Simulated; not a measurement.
**Nb3Sn (Pm-3n): cell relaxations under several functionals, by script**

Aim: cell relaxations under several functionals, for Nb3Sn (Pm-3n), run from a script.

Computed with an electronic-structure code through its Python package. The levels of theory stand in the script.

### Step 1. Starting point

Symmetry: Pm-3n, No. 223, cubic system. Conventional cell: a = 5.282 Å, b = 5.282 Å, c = 5.282 Å, α = 90.00°, β = 90.00°, γ = 90.00°. Nb (site symmetry -4m2) has 2 Nb at 2.64 Å and 4 Sn at 2.95 Å as nearest neighbours. Sn (site symmetry m-3) has 12 Nb at 2.95 Å as nearest neighbours.

The script holds or builds the structure itself.

### Step 2. Script

Input file lattice.py:

```python
"""How the lattice of Nb3Sn depends on the functional."""

import dft as az
import numpy as np

def edges_and_angles(cell):
    cell = np.asarray(cell)
    a, b, c = np.linalg.norm(cell, axis=1)
    cosines = cell[1] @ cell[2] / (b * c), cell[0] @ cell[2] / (a * c), cell[0] @ cell[1] / (a * b)
    return (a, b, c, *np.degrees(np.arccos(cosines)))

crystal = (
    az.Lattice.of((5.2821, 0.0, 0.0), (0.0, 5.2821, 0.0), (0.0, 0.0, 5.2821))
    .atom("Nb", (0.25, 0.0, 0.5))
    .atom("Nb", (0.5, 0.75, 0.0))
    .atom("Nb", (0.75, 0.0, 0.5))
    .atom("Nb", (0.5, 0.25, 0.0))
    .atom("Nb", (0.0, 0.5, 0.75))
    .atom("Nb", (0.0, 0.5, 0.25))
    .atom("Sn", (0.0, 0.0, 0.0))
    .atom("Sn", (0.5, 0.5, 0.5))
)

job = crystal.calculation()
job = job.occupations("Marzari-Vanderbilt", width=0.2).scf(extra_bands=16)
job = job.kpoints(spacing=0.25)
job = job.basis(630)
job = job.relax(cell=True, density_extrapolation="transplant")

levels = [("r2scan", "d4"), ("pbesol", "none"), ("rpbe", "none"), ("pbe", "d4")]
print("level            a       b       c    alpha   beta  gamma  V/atom  steps")
for name, dispersion in levels:
    seen = []
    run = job.functional(name, dispersion=dispersion).session().plan()
    done = run.execute(on_event=lambda e: seen.append(e) if e["event"] == "relax_step" else None)
    cell = done.lattice.cell_ang
    label = name if dispersion == "none" else f"{name}+{dispersion}"
    print("{:13s} {:7.4f} {:7.4f} {:7.4f} {:6.2f} {:6.2f} {:6.2f}".format(label, *edges_and_angles(cell)), f"{abs(np.linalg.det(cell)) / len(done.lattice.sites):7.3f} {len(seen):5d}")
```

### Step 3. What the engine is handed

The package turns the script's settings into the engine's input (first run):

```yaml
crystal:
  lattice:
    - [5.2821, 0.0, 0.0]
    - [0.0, 5.2821, 0.0]
    - [0.0, 0.0, 5.2821]
  atoms:
    - { symbol: Nb, position: [0.25, 0.0, 0.5] }
    - { symbol: Nb, position: [0.5, 0.75, 0.0] }
    - { symbol: Nb, position: [0.75, 0.0, 0.5] }
    - { symbol: Nb, position: [0.5, 0.25, 0.0] }
    - { symbol: Nb, position: [0.0, 0.5, 0.75] }
    - { symbol: Nb, position: [0.0, 0.5, 0.25] }
    - { symbol: Sn, position: [0.0, 0.0, 0.0] }
    - { symbol: Sn, position: [0.5, 0.5, 0.5] }
basis:
  ecutwfc: 630.0
kpoints:
  mp_grid:
    kspacing: 0.25
hamiltonian:
  xc: r2scan
  dispersion: d4
scf:
  n_extra_bands: 16
  occupations:
    method: cold
    width: 0.2
relax:
  density_extrapolation: transplant
  cell: {}
```

### Step 4. The run

Command:

```bash
$ python lattice.py
```

Log:

```text
level            a       b       c    alpha   beta  gamma  V/atom  steps
r2scan+d4      5.2943  5.2943  5.2943  90.00  90.00  90.00  18.550     4
pbesol         5.2591  5.2591  5.2591  90.00  90.00  90.00  18.182     5
rpbe           5.3506  5.3506  5.3506  90.00  90.00  90.00  19.147     6
pbe+d4         5.2843  5.2843  5.2843  90.00  90.00  90.00  18.445     4
```

It took 2.9 min on 1 thread of Arm Neoverse V2, shared host; peak memory 0.87 GiB.

Lines on the test bed's own set-up are left out of the output.

### Step 5. The engine's runs

The 4 runs, in the order started:

```
run  functional  dispersion  energy (eV/atom)  final volume (Å³/atom)  pressure (GPa)  SCF cycles in all  CPU time (s)
  1      r2scan          d4        -4932.7356                   18.55           -0.04                 26            64
  2      pbesol        none        -4859.2467                   18.18            0.00                 26            37
  3        rpbe        none        -4927.7370                   19.15            0.00                 31            44
  4         pbe          d4        -4920.8250                   18.45            0.00                 19            29
```

Energies are free energies F = E - TS of the smeared occupations. Totals hang on method, basis and potentials, so only like runs compare.

### Step 6. How the relaxation of run 1 went

Step by step:

```
step  E - E(step 1) (eV/cell)  largest force component (eV/Å)  pressure (GPa)  volume (Å³)
   1                   0.0000                          0.0000            1.18       147.37
   2                   0.0303                          0.0000           -3.39       151.45
   3                  -0.0034                          0.0000           -0.04       148.40
   4                  -0.0036                          0.0000           -0.04       148.40
```

Step 1 is the start. Step 4 repeats the geometry before it on a plane-wave basis chosen anew for that cell, so its energy need not be comparable with the rows above. Step 2 was tried and not accepted.

|  | before | after | change |
| --- | --- | --- | --- |
| a (Å) | 5.282 | 5.294 | +0.2 % |
| b (Å) | 5.282 | 5.294 | +0.2 % |
| c (Å) | 5.282 | 5.294 | +0.2 % |
| volume (Å³/atom) | 18.42 | 18.55 | +0.7 % |
| shortest distance (Å) | 2.641 | 2.647 | +0.2 % |
| space group (0.01 Å) | Pm-3n | Pm-3n | same |

The run keeps the 48 symmetry operations of the start, so it could not have lowered the symmetry.

### Step 7. The relaxation of run 4, step by step

Step by step:

```
step  E - E(step 1) (eV/cell)  largest force component (eV/Å)  pressure (GPa)  volume (Å³)
   1                   0.0000                          0.0000            0.21       147.37
   2                   0.0010                          0.0000           -0.63       148.11
   3                  -0.0001                          0.0000            0.00       147.56
   4                  -0.0001                          0.0000            0.00       147.56
```

Step 1 is the start. Step 4 repeats the geometry before it on a plane-wave basis chosen anew for that cell, so its energy need not be comparable with the rows above. Step 2 was tried and not accepted.

|  | before | after | change |
| --- | --- | --- | --- |
| a (Å) | 5.282 | 5.284 | 0.0 % |
| b (Å) | 5.282 | 5.284 | 0.0 % |
| c (Å) | 5.282 | 5.284 | 0.0 % |
| volume (Å³/atom) | 18.42 | 18.45 | +0.1 % |
| shortest distance (Å) | 2.641 | 2.642 | 0.0 % |
| space group (0.01 Å) | Pm-3n | Pm-3n | same |

Forces and stress were held to the start's 48 operations: a distortion of lower symmetry was not tested.

### Step 8. Summary of results

| quantity | value |
| --- | --- |
| runs compared | 4 |
| relaxed volume | 18.18 (pbesol) to 19.15 Å³/atom (rpbe) |

From smallest to largest: PBEsol (18.18 Å³ an atom, -1.3 % against the start), PBE+D4 (18.45 Å³ an atom, +0.1 % against the start), r2SCAN+D4 (18.55 Å³ an atom, +0.7 % against the start) and RPBE (19.15 Å³ an atom, +3.9 % against the start). The spread is 5.3 % in volume. In run 1, over 1 move the cell grew by 0.7 % in volume, and the space group stayed Pm-3n. In run 4, over 1 move the cell grew by 0.1 % in volume, and the space group stayed Pm-3n. Reading the output:
- Forces vanish by symmetry, so the ions can't move, and the end may be a saddle.
- The mesh is modest for a metal, so energies can be off by several to tens of meV an atom and pressures by half a GPa or more; differences at equal mesh fare better.
